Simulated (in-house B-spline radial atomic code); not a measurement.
# U⁴²⁺: excited configurations

Wanted: excitation energies of U⁴²⁺ as differences of total energies (ΔSCF).

Program: in-house B-spline radial atomic code version 1. Level of theory: Dirac-Hartree-Fock, average of configuration, Fermi nucleus, basis-set limit. These are calculated values, not measurements, unless marked.

### Step 1. Starting point

| Property | Result |
| --- | --- |
| element | uranium (Z = 92) |
| charge | +42 |
| electrons | 50 |
| configuration | [Kr] 4d10 4f4 |
| Hamiltonian | Dirac-Coulomb |
| nucleus | Fermi, rms radius 5.857 fm |

Outer shells as boxes (Hund's rule):

[Kr] 4d10 4f4
```
[Kr] core
4d [↑↓][↑↓][↑↓][↑↓][↑↓]
4f [↑ ][↑ ][↑ ][↑ ][  ][  ][  ]
```

The boxes draw the filling by Hund's rule, which heavy ions in jj coupling don't follow; these runs average over all states of the configuration.

Settings, as recorded:

```ini
Z = 92
electrons = 50.0
configuration = [Kr] 4d10 4f4
hamiltonian = dirac
method = hf
spin_polarised = False
nucleus = fermi
rms_radius = 5.8571
mass_number = 238
atomic_mass = 238.050786936
speed_of_light = 137.035999084
```

The reference is known from an earlier run: -26989.866881 hartree in all. Up to eight levels, counted from the top:

| orbital | occupation | energy (eV) | <r> (bohr) |
| --- | --- | --- | --- |
| 3d5/2 | 6 | -5329.68 | 0.1392 |
| 4s1/2 | 2 | -3051.70 | 0.3064 |
| 4p1/2 | 2 | -2885.29 | 0.3030 |
| 4p3/2 | 4 | -2616.98 | 0.3316 |
| 4d3/2 | 4 | -2351.88 | 0.3223 |
| 4d5/2 | 6 | -2299.42 | 0.3306 |
| 4f5/2 | 1.71429 | -1991.27 | 0.3038 |
| 4f7/2 | 2.28571 | -1976.46 | 0.3074 |

### Step 2. Run with [Kr] 4d10 4f3 5p1

Settings: those of step 1 with these lines changed.

```diff
@@ -2,3 +2,3 @@
 electrons = 50.0
-configuration = [Kr] 4d10 4f4
+configuration = [Kr] 4d10 4f3 5p1
 hamiltonian = dirac
```

From the run's result record (rounded, not every field):

```text
{
  "status": "converged",
  "iterations": 8,
  "energy [hartree]": {"total": -26971.3549842, "kinetic": 33184.5658824, "nuclear": -66286.9174347, "coulomb": 6520.53999125, "exact_exchange": -389.543423062},
  "breit [hartree]": {"gaunt": 41.44572, "retardation": -4.340499, "frequency_dependence": -1.007219},
  "qed [hartree]": {"self_energy": 33.84296, "uehling": -8.429516, "wichmann_kroll": 0.4490814},
  "total_with_corrections [hartree]": -26909.3581118,
  "orbitals [hartree, bohr; first row names the columns]": [
    ["name", "occ", "eps", "<r>"],
    ["1s1/2", 2.0, -4344.6994, 0.013658],
    ["2s1/2", 2.0, -871.7449, 0.05653],
    ["2p1/2", 2.0, -841.97873, 0.045834],
    ["2p3/2", 4.0, -701.19672, 0.056019],
    ["3s1/2", 2.0, -271.29698, 0.14632],
    ["3p1/2", 2.0, -257.90233, 0.13753],
    ["3p3/2", 4.0, -224.72289, 0.15526],
    ["3d3/2", 4.0, -203.75875, 0.13395],
    ["3d5/2", 6.0, -197.07876, 0.13918],
    ["4s1/2", 2.0, -113.02889, 0.30552],
    ["4p1/2", 2.0, -106.91752, 0.30204],
    ["4p3/2", 4.0, -96.974933, 0.33042],
    ["4d3/2", 4.0, -87.22135, 0.32088],
    ["4d5/2", 6.0, -85.272679, 0.32907],
    ["4f5/2", 1.2857, -74.098433, 0.30178],
    ["4f7/2", 1.7143, -73.545509, 0.30532],
    ["5p1/2", 0.33333, -56.731304, 0.55545],
    ["5p3/2", 0.66667, -53.033787, 0.59579]
  ],
  "sum_r [bohr^k]": {"-1": 720.6587, "1": 10.30424, "2": 3.275626},
  "energy_minus_base [hartree]": 18.5118969,
  "energy_minus_base_with_corrections [hartree]": 18.5650826
}
```

It took 0.5 s on 1 thread, shared host.

energy_minus_base is the energy less that of the reference run.

### Step 3. Run with [Kr] 4d10 4f3 8s1

Settings: those of step 2 with these lines changed.

```diff
@@ -2,3 +2,3 @@
 electrons = 50.0
-configuration = [Kr] 4d10 4f3 5p1
+configuration = [Kr] 4d10 4f3 8s1
 hamiltonian = dirac
```

Results of the run:

```text
{
  "status": "converged",
  "iterations": 8,
  "energy [hartree]": {"total": -26936.1136439, "kinetic": 33146.3921718, "nuclear": -66156.3111945, "coulomb": 6462.70034983, "exact_exchange": -388.894971037},
  "breit [hartree]": {"gaunt": 41.38623, "retardation": -4.330702, "frequency_dependence": -1.004372},
  "qed [hartree]": {"self_energy": 33.84627, "uehling": -8.431585, "wichmann_kroll": 0.4491709},
  "total_with_corrections [hartree]": -26874.1622873,
  "orbitals [hartree, bohr; first row names the columns]": [
    ["name", "occ", "eps", "<r>"],
    ["1s1/2", 2.0, -4346.1189, 0.013658],
    ["2s1/2", 2.0, -873.06154, 0.056527],
    ["2p1/2", 2.0, -843.30722, 0.045832],
    ["2p3/2", 4.0, -702.50633, 0.056016],
    ["3s1/2", 2.0, -272.50303, 0.14629],
    ["3p1/2", 2.0, -259.10788, 0.13751],
    ["3p3/2", 4.0, -225.91309, 0.15523],
    ["3d3/2", 4.0, -204.97549, 0.13391],
    ["3d5/2", 6.0, -198.29056, 0.13913],
    ["4s1/2", 2.0, -114.09184, 0.30528],
    ["4p1/2", 2.0, -107.9731, 0.30179],
    ["4p3/2", 4.0, -98.008257, 0.33003],
    ["4d3/2", 4.0, -88.276574, 0.32036],
    ["4d5/2", 6.0, -86.321792, 0.32853],
    ["4f5/2", 1.2857, -75.174333, 0.30114],
    ["4f7/2", 1.7143, -74.619098, 0.30467],
    ["8s1/2", 1.0, -19.016876, 1.7002]
  ],
  "sum_r [bohr^k]": {"-1": 719.2391, "1": 11.41163, "2": 6.105886},
  "energy_minus_base [hartree]": 53.7532372,
  "energy_minus_base_with_corrections [hartree]": 53.7609071
}
```

Wall time 0.55 s (1 thread, shared host).

Radial density 4πr²n(r) and radial functions P(r) = rR(r):

| r (bohr) | 4πr²n | 4f7/2 | 8s1/2 |
| --- | --- | --- | --- |
| 0.00154 | 39.41 | 0.0000 | 0.1021 |
| 0.00238 | 64.54 | 0.0000 | 0.1273 |
| 0.00367 | 96.86 | 0.0000 | 0.1486 |
| 0.00567 | 128.4 | 0.0000 | 0.1542 |
| 0.00875 | 142.6 | 0.0002 | 0.1245 |
| 0.0135 | 131.9 | 0.0012 | 0.0377 |
| 0.0209 | 127.3 | 0.0058 | -0.1055 |
| 0.0323 | 163.5 | 0.0257 | -0.2251 |
| 0.0498 | 172.3 | 0.0999 | -0.1507 |
| 0.0770 | 144.2 | 0.3316 | 0.1738 |
| 0.119 | 168.2 | 0.8671 | 0.2847 |
| 0.184 | 94.22 | 1.6297 | -0.2505 |
| 0.284 | 91.36 | 1.9244 | -0.2073 |
| 0.438 | 38.20 | 1.1797 | 0.5125 |
| 0.677 | 1.649 | 0.2686 | -0.5715 |
| 1.05 | 0.3876 | 0.0125 | 0.6213 |
| 1.61 | 0.4637 | 0.0001 | -0.6809 |
| 2.49 | 0.2024 | 0.0000 | -0.4499 |
| 3.85 | 2.404e-05 | 0.0000 | -0.0049 |
| 5.95 | 9.777e-09 | 0.0000 | -0.0001 |

On the record's full grid the radial density has clear maxima near r = 0.0088, 0.040, 0.12, 0.28, 1.1, 2.0 bohr.

X-ray form factor of the spherical density:

| sinθ/λ (1/Å) | f (electrons) |
| --- | --- |
| 0 | 50.000 |
| 0.1 | 49.571 |
| 0.2 | 48.498 |
| 0.3 | 47.170 |
| 0.4 | 45.751 |
| 0.6 | 42.248 |
| 0.8 | 37.870 |
| 1 | 33.393 |
| 1.4 | 25.329 |
| 1.8 | 19.773 |
| 2.5 | 14.744 |
| 4 | 8.890 |
| 6 | 5.128 |

### Step 4. Run with [Kr] 4d10 4f3 8p1

Settings: those of step 3 with these lines changed.

```diff
@@ -2,3 +2,3 @@
 electrons = 50.0
-configuration = [Kr] 4d10 4f3 8s1
+configuration = [Kr] 4d10 4f3 8p1
 hamiltonian = dirac
```

Results of the run:

```text
{
  "status": "converged",
  "iterations": 8,
  "energy [hartree]": {"total": -26935.1240318, "kinetic": 33144.026247, "nuclear": -66151.8734415, "coulomb": 6461.60913354, "exact_exchange": -388.885970825},
  "breit [hartree]": {"gaunt": 41.38875, "retardation": -4.331439, "frequency_dependence": -1.005089},
  "qed [hartree]": {"self_energy": 33.83775, "uehling": -8.429196, "wichmann_kroll": 0.4490537},
  "total_with_corrections [hartree]": -26873.177862,
  "orbitals [hartree, bohr; first row names the columns]": [
    ["name", "occ", "eps", "<r>"],
    ["1s1/2", 2.0, -4346.1367, 0.013658],
    ["2s1/2", 2.0, -873.07823, 0.056527],
    ["2p1/2", 2.0, -843.32766, 0.045832],
    ["2p3/2", 4.0, -702.52713, 0.056016],
    ["3s1/2", 2.0, -272.522, 0.1463],
    ["3p1/2", 2.0, -259.13118, 0.13751],
    ["3p3/2", 4.0, -225.93651, 0.15522],
    ["3d3/2", 4.0, -204.99812, 0.13391],
    ["3d5/2", 6.0, -198.31327, 0.13913],
    ["4s1/2", 2.0, -114.11129, 0.30529],
    ["4p1/2", 2.0, -107.99705, 0.30179],
    ["4p3/2", 4.0, -98.032102, 0.33002],
    ["4d3/2", 4.0, -88.299805, 0.32036],
    ["4d5/2", 6.0, -86.345009, 0.32853],
    ["4f5/2", 1.2857, -75.197664, 0.30114],
    ["4f7/2", 1.7143, -74.64241, 0.30467],
    ["8p1/2", 0.33333, -18.486595, 1.727],
    ["8p3/2", 0.66667, -17.797586, 1.7946]
  ],
  "sum_r [bohr^k]": {"-1": 719.1908, "1": 11.48344, "2": 6.390569},
  "energy_minus_base [hartree]": 54.7428493,
  "energy_minus_base_with_corrections [hartree]": 54.7453324
}
```

Wall time 0.59 s (1 thread, shared host).

### Step 5. Configuration [Kr] 4d10 4f3 8d1

Settings: those of step 4 with these lines changed.

```diff
@@ -2,3 +2,3 @@
 electrons = 50.0
-configuration = [Kr] 4d10 4f3 8p1
+configuration = [Kr] 4d10 4f3 8d1
 hamiltonian = dirac
```

Results of the run:

```text
{
  "status": "converged",
  "iterations": 8,
  "energy [hartree]": {"total": -26933.9509687, "kinetic": 33141.9677779, "nuclear": -66147.7140044, "coulomb": 6460.66970029, "exact_exchange": -388.874442418},
  "breit [hartree]": {"gaunt": 41.38232, "retardation": -4.330583, "frequency_dependence": -1.004547},
  "qed [hartree]": {"self_energy": 33.83626, "uehling": -8.429034, "wichmann_kroll": 0.4490427},
  "total_with_corrections [hartree]": -26872.0111692,
  "orbitals [hartree, bohr; first row names the columns]": [
    ["name", "occ", "eps", "<r>"],
    ["1s1/2", 2.0, -4346.1729, 0.013658],
    ["2s1/2", 2.0, -873.09616, 0.056527],
    ["2p1/2", 2.0, -843.34744, 0.045832],
    ["2p3/2", 4.0, -702.54465, 0.056016],
    ["3s1/2", 2.0, -272.53874, 0.1463],
    ["3p1/2", 2.0, -259.14699, 0.13751],
    ["3p3/2", 4.0, -225.95293, 0.15523],
    ["3d3/2", 4.0, -205.01524, 0.13391],
    ["3d5/2", 6.0, -198.33052, 0.13913],
    ["4s1/2", 2.0, -114.12954, 0.3053],
    ["4p1/2", 2.0, -108.0149, 0.3018],
    ["4p3/2", 4.0, -98.050161, 0.33004],
    ["4d3/2", 4.0, -88.320129, 0.32036],
    ["4d5/2", 6.0, -86.365361, 0.32853],
    ["4f5/2", 1.2857, -75.217384, 0.30114],
    ["4f7/2", 1.7143, -74.66218, 0.30467],
    ["8d3/2", 0.4, -16.942773, 1.8399],
    ["8d5/2", 0.6, -16.795178, 1.8566]
  ],
  "sum_r [bohr^k]": {"-1": 719.1456, "1": 11.5614, "2": 6.718636},
  "energy_minus_base [hartree]": 55.9159124,
  "energy_minus_base_with_corrections [hartree]": 55.9120252
}
```

Wall time 0.58 s (1 thread, shared host).

### Step 6. Run with [Kr] 4d9 4f4 8s1

Settings: those of step 5 with these lines changed.

```diff
@@ -2,3 +2,3 @@
 electrons = 50.0
-configuration = [Kr] 4d10 4f3 8d1
+configuration = [Kr] 4d9 4f4 8s1
 hamiltonian = dirac
```

Results of the run:

```text
{
  "status": "converged",
  "iterations": 8,
  "energy [hartree]": {"total": -26923.6877868, "kinetic": 33131.6449929, "nuclear": -66131.3605791, "coulomb": 6462.30882106, "exact_exchange": -386.281021632},
  "breit [hartree]": {"gaunt": 41.32154, "retardation": -4.321987, "frequency_dependence": -1.003994},
  "qed [hartree]": {"self_energy": 33.84515, "uehling": -8.431952, "wichmann_kroll": 0.44919},
  "total_with_corrections [hartree]": -26861.7935196,
  "orbitals [hartree, bohr; first row names the columns]": [
    ["name", "occ", "eps", "<r>"],
    ["1s1/2", 2.0, -4346.3958, 0.013658],
    ["2s1/2", 2.0, -873.21501, 0.056519],
    ["2p1/2", 2.0, -843.49651, 0.045825],
    ["2p3/2", 4.0, -702.65536, 0.056004],
    ["3s1/2", 2.0, -272.37588, 0.14626],
    ["3p1/2", 2.0, -259.00151, 0.13747],
    ["3p3/2", 4.0, -225.78752, 0.15519],
    ["3d3/2", 4.0, -204.8809, 0.13404],
    ["3d5/2", 6.0, -198.18604, 0.13928],
    ["4s1/2", 2.0, -113.9443, 0.30542],
    ["4p1/2", 2.0, -107.80267, 0.30194],
    ["4p3/2", 4.0, -97.856622, 0.33026],
    ["4d3/2", 3.6, -88.233011, 0.32037],
    ["4d5/2", 5.4, -86.283464, 0.32852],
    ["4f5/2", 1.7143, -75.009775, 0.3015],
    ["4f7/2", 2.2857, -74.457283, 0.30504],
    ["8s1/2", 1.0, -19.012978, 1.7006]
  ],
  "sum_r [bohr^k]": {"-1": 718.9679, "1": 11.39385, "2": 6.093596},
  "energy_minus_base [hartree]": 66.1790943,
  "energy_minus_base_with_corrections [hartree]": 66.1296748
}
```

Wall time 0.56 s (1 thread, shared host).

### Step 7. Energies above the reference

| net move | configuration | energy above the reference (eV) | with Breit, QED, recoil (eV) | largest <r> (bohr) |
| --- | --- | --- | --- | --- |
| 4f → 5p | [Kr] 4d10 4f3 5p1 | 503.73 | 505.18 | 0.596 |
| 4f → 8s | [Kr] 4d10 4f3 8s1 | 1462.70 | 1462.91 | 1.70 |
| 4f → 8p | [Kr] 4d10 4f3 8p1 | 1489.63 | 1489.70 | 1.79 |
| 4f → 8d | [Kr] 4d10 4f3 8d1 | 1521.55 | 1521.44 | 1.86 |
| 4d → 8s | [Kr] 4d9 4f4 8s1 | 1800.82 | 1799.48 | 1.70 |

Quantum defects of the promoted electron, δ = n − ζ/√(−2ε) with ζ = 43 and ε its orbital energy in hartree:

| promotion | δ |
| --- | --- |
| 4f → 5p | 0.872 |
| 4f → 8s | 1.028 |
| 4f → 8p | 0.839 |
| 4f → 8d | 0.594 |
| 4d → 8s | 1.027 |

What this shows: At the bottom stands 4f → 5p (503.73 eV), at the top 4d → 8s (1800.82 eV). Of those tabulated, the defect is largest for 8s (1.03) and least for 8d (0.59). These are averages over configurations, without correlation, not spectroscopic levels.
